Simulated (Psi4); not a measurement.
# TPSSh/cc-pVDZ run of CBr2F2 (dibromodifluoromethane)

What is the vertical singlet–triplet gap of CBr2F2 (dibromodifluoromethane) at TPSSh/cc-pVDZ? 

Program for the calculation: Psi4 1.11.

3 further runs of the same task are left out: 3 set aside as unsound or not needed.

**Experimental background.**

NIST CCCBDB quotes, for the gas: dipole moment 0.66 D.

The runs below are set against these values where they give the same quantity.

## Step 1: The system as given

The species is CBr2F2 (5 atoms), meant as a singlet with charge 0. SMILES: `FC(F)(Br)Br`. Geometry: relaxed at PBE0-D4/def2-TZVP.

Bond lengths: F1–C2 1.324 Å, C2–F3 1.324 Å, C2–Br4 1.933 Å, C2–Br5 1.933 Å. Angles: F1–C2–F3 108.1°, F1–C2–Br4 109.2°, F1–C2–Br5 109.2°, F3–C2–Br4 109.2°, F3–C2–Br5 109.2°, Br4–C2–Br5 111.7°.

## Step 2: A single-point energy at TPSSh/cc-pVDZ

Contents of input.in:

```
memory 1.6 GB

molecule {
  F
  C 1 1.324168
  F 2 1.324198 1 108.13847
  Br 2 1.933268 1 109.22914 3 118.76606
  Br 2 1.933222 1 109.22729 3 -118.76873
  units angstrom
  symmetry c1
}

set {
  basis cc-pVDZ
  puream true
  e_convergence 1e-09
  d_convergence 1e-08
  scf_type pk
  dft_radial_points 99
  dft_spherical_points 590
}

e, wfn = energy("tpssh", return_wfn=True)
oeprop(wfn, "WIBERG_LOWDIN_INDICES", "LOWDIN_CHARGES", "QUADRUPOLE")
print_variables()
```

Run with:

```console
$ psi4 -i input.in -o input.out -n 1
```

input.out:

```text
[...]
  Running in c1 symmetry.
[...]
  Nuclear repulsion =  629.560193516965455
[...]
  Multiplicity = 1
[...]
  Nalpha       = 47
  Nbeta        = 47
[...]
    Number of basis functions: 96
[...]
   @RKS iter   1: -5385.58736690074966   -2.43765e+00   9.39388e-03 DIIS/ADIIS
[...]
   @RKS iter  11: -5385.86724620540645   -5.45697e-12   2.44123e-09 DIIS
[...]
    Orbital Energies [Eh]
    ---------------------
    Doubly Occupied:
       1A   -482.603871     2A   -482.603867     3A    -62.321926
       4A    -62.321921     5A    -56.109690     6A    -56.109685
       7A    -56.105657     8A    -56.105652     9A    -56.105640
      10A    -56.105635    11A    -24.676875    12A    -24.676860
      13A    -10.391821    14A     -8.658722    15A     -8.658680
      16A     -6.482233    17A     -6.482227    18A     -6.467338
      19A     -6.467332    20A     -6.467304    21A     -6.467298
      22A     -2.601235    23A     -2.601220    24A     -2.597274
      25A     -2.597268    26A     -2.597262    27A     -2.597238
      28A     -2.585716    29A     -2.585715    30A     -2.585710
      31A     -2.585709    32A     -1.299847    33A     -1.233980
      34A     -0.833856    35A     -0.782590    36A     -0.665756
[...]
  @RKS Final Energy: -5385.86724620540645
   => Energetics <=
    Nuclear Repulsion Energy =            629.5601935169654553
    One-Electron Energy =               -8747.8266638540626445
    Two-Electron Energy =                2920.7490892562250338
    DFT Exchange-Correlation Energy =    -188.3498651245349151
    Empirical Dispersion Energy =           0.0000000000000000
    VV10 Nonlocal Energy =                  0.0000000000000000
    Total Energy =                      -5385.8672462054064454
[...]
 Multipole Moments:
 ------------------------------------------------------------------------------------
     Multipole            Electronic (a.u.)      Nuclear  (a.u.)        Total (a.u.)
 ------------------------------------------------------------------------------------
 L = 1.  Multiply by 2.5417464519 to convert [e a0] to [Debye]
 Dipole X            :          0.0000089           -0.0000799           -0.0000711
 Dipole Y            :          3.3507790           -3.2714313            0.0793477
 Dipole Z            :          2.4283369           -2.3708944            0.0574425
 Magnitude           :                                                    0.0979577
 L = 2.  Multiply by 1.3450342976 to convert [e a0^2] to [Debye ang]
 Quadrupole XX       :       -676.5250888          640.0214287          -36.5036601
 Quadrupole XY       :          0.0099950           -0.0100798           -0.0000848
[...]
```

Wall time 66 s (1 thread of Intel Xeon Platinum 8488C (Sapphire Rapids), shared host); peak memory 0.99 GiB.

## Step 3: The triplet: energy and forces at UTPSSh/cc-pVDZ

Contents of cbr2f2.json:

```json
{
  "schema_name": "qcschema_input",
  "schema_version": 1,
  "molecule": {
    "schema_name": "qcschema_molecule",
    "schema_version": 2,
    "symbols": ["F", "C", "F", "Br", "Br"],
    "geometry": [-1.83379023, -0.21429494, 1.86383688, 0.00907069, -0.16554001, 0.1717761, 1.72872146, -1.85457722, 0.84395169, -1.34038274, -1.0605143, -3.10311927, 1.53067816, 3.15565366, 0.14550891],
    "molecular_charge": 0,
    "molecular_multiplicity": 3,
    "fix_symmetry": "c1"
  },
  "driver": "gradient",
  "model": {
    "method": "tpssh",
    "basis": "cc-pVDZ"
  },
  "keywords": {
    "reference": "uks",
    "puream": true,
    "e_convergence": 1e-09,
    "d_convergence": 1e-08,
    "scf_type": "pk",
    "dft_radial_points": 99,
    "dft_spherical_points": 590,
    "maxiter": 100,
    "scf_properties": ["MAYER_INDICES", "MULLIKEN_CHARGES", "LOWDIN_CHARGES"]
  }
}
```

Run with:

```console
$ psi4 --qcschema cbr2f2.json -n 1 --memory 1600MB
```

stdout, shortened:

```text
[...]
  Running in c1 symmetry.
[...]
  Nuclear repulsion =  629.560197385221045
[...]
  Multiplicity = 3
[...]
  Nalpha       = 48
  Nbeta        = 46
[...]
    Number of basis functions: 96
[...]
   @UKS iter   1: -5385.46805164828947   -2.31833e+00   8.64335e-03 DIIS/ADIIS
[...]
   @UKS iter  13: -5385.69232042776093   -1.36424e-11   7.99413e-09 DIIS
[...]
   @S^2 Observed:                2.004211662E+00
[...]
  @UKS Final Energy: -5385.69232042776093
   => Energetics <=
    Nuclear Repulsion Energy =            629.5601973852210449
    One-Electron Energy =               -8747.3175767258799169
    Two-Electron Energy =                2920.4526311855884160
    DFT Exchange-Correlation Energy =    -188.3875722726901927
    Empirical Dispersion Energy =           0.0000000000000000
    VV10 Nonlocal Energy =                  0.0000000000000000
    Total Energy =                      -5385.6923204277609329
[...]
 Multipole Moments:
 ------------------------------------------------------------------------------------
     Multipole            Electronic (a.u.)      Nuclear  (a.u.)        Total (a.u.)
 ------------------------------------------------------------------------------------
 L = 1.  Multiply by 2.5417464519 to convert [e a0] to [Debye]
 Dipole X            :          0.1726689           -0.1695889            0.0030800
 Dipole Y            :          2.4345615           -2.3906191            0.0439424
 Dipole Z            :         -3.3123319            3.2526270           -0.0597049
 Magnitude           :                                                    0.0741964
[...]
  Mulliken Charges: (a.u.)
   Center  Symbol    Alpha    Beta     Spin     Total
       1     F     4.57090  4.56352  0.00738 -0.13442
       2     C     3.10771  2.72571  0.38199  0.16658
       3     F     4.57092  4.56354  0.00738 -0.13446
[...]
  -Total Gradient:
     Atom            X                  Y                   Z
    ------   -----------------  -----------------  -----------------
       1        0.015357363988     0.005625128142    -0.020869767527
       2        0.002795273449     0.039652517232    -0.053955789429
       3       -0.013601145369     0.018947166061    -0.012574863398
       4        0.030842266016     0.016523642217     0.081163056690
       5       -0.035392648058    -0.080732458467     0.006215606094
[...]
```

The result, in JSON:

```text
{
 "driver": "gradient",
 "model": {
  "method": "tpssh",
  "basis": "cc-pVDZ"
 },
 "success": true,
 "return_result": [0.01535736398789711, 0.005625128142458525, -0.020869767526693894, 0.0027952734485140636, 0.03965251723243679, -0.053955789428669354, -0.013601145368828615, 0.018947166060752585, -0.012574863398182534, 0.030842266016328848, 0.016523642217221142, 0.08116305668976845, -0.035392648058035256, -0.08073245846714842, 0.006215606094452769],
 "properties": {
  "calcinfo_nbasis": 96,
  "calcinfo_nmo": 96,
  "calcinfo_nalpha": 48,
  "calcinfo_nbeta": 46,
  "calcinfo_natom": 5,
  "nuclear_repulsion_energy": 629.560197385221,
  "return_energy": -5385.692320427761,
  "return_gradient": [0.01535736398789711, 0.005625128142458525, -0.020869767526693894, 0.0027952734485140636, 0.03965251723243679, -0.053955789428669354, -0.013601145368828615, 0.018947166060752585, -0.012574863398182534, 0.030842266016328848, 0.016523642217221142, 0.08116305668976845, -0.035392648058035256, -0.08073245846714842, 0.006215606094452769],
  "scf_one_electron_energy": -8747.31757672588,
  "scf_two_electron_energy": 2920.4526311855884,
  "scf_xc_energy": -188.3875722726902,
  "scf_dipole_moment": [0.0030799912517944783, 0.04394244102728173, -0.059704904626339594],
  "scf_total_energy": -5385.692320427761,
  "scf_total_gradient": [0.01535736398789711, 0.005625128142458525, -0.020869767526693894, 0.0027952734485140636, 0.03965251723243679, -0.053955789428669354, -0.013601145368828615, 0.018947166060752585, -0.012574863398182534, 0.030842266016328848, 0.016523642217221142, 0.08116305668976845, -0.035392648058035256, -0.08073245846714842, 0.006215606094452769],
  "scf_iterations": 13
 }
}
```

It took 3.9 min on 1 thread of Intel Xeon Platinum 8488C (Sapphire Rapids), shared host; peak memory 0.97 GiB.

## Step 4: Summary of results

Level: TPSSh/cc-pVDZ.

| quantity | value |
| --- | --- |
| singlet: total energy | -5385.86725 Eh |
| singlet: dipole moment | 0.25 D |
| singlet: HOMO energy | -7.77 eV |
| singlet: LUMO energy | -2.04 eV |
| singlet: HOMO–LUMO gap | 5.73 eV |
| triplet: total energy | -5385.69232 Eh |
| triplet: dipole moment | 0.19 D |
| triplet: HOMO energy (highest over α and β) | -3.12 eV |
| triplet: ⟨S²⟩ | 2.004 |
| triplet: largest force on an atom | 4.545 eV/Å |
| vertical energy of the triplet above the singlet | 4.760 eV |

At this shape the triplet lies 4.76 eV (459 kJ/mol) above the singlet. At TPSSh/cc-pVDZ: Experiment gives 0.66 D for the dipole moment (NIST CCCBDB), so the computed value is 0.41 D (62 %) too low.
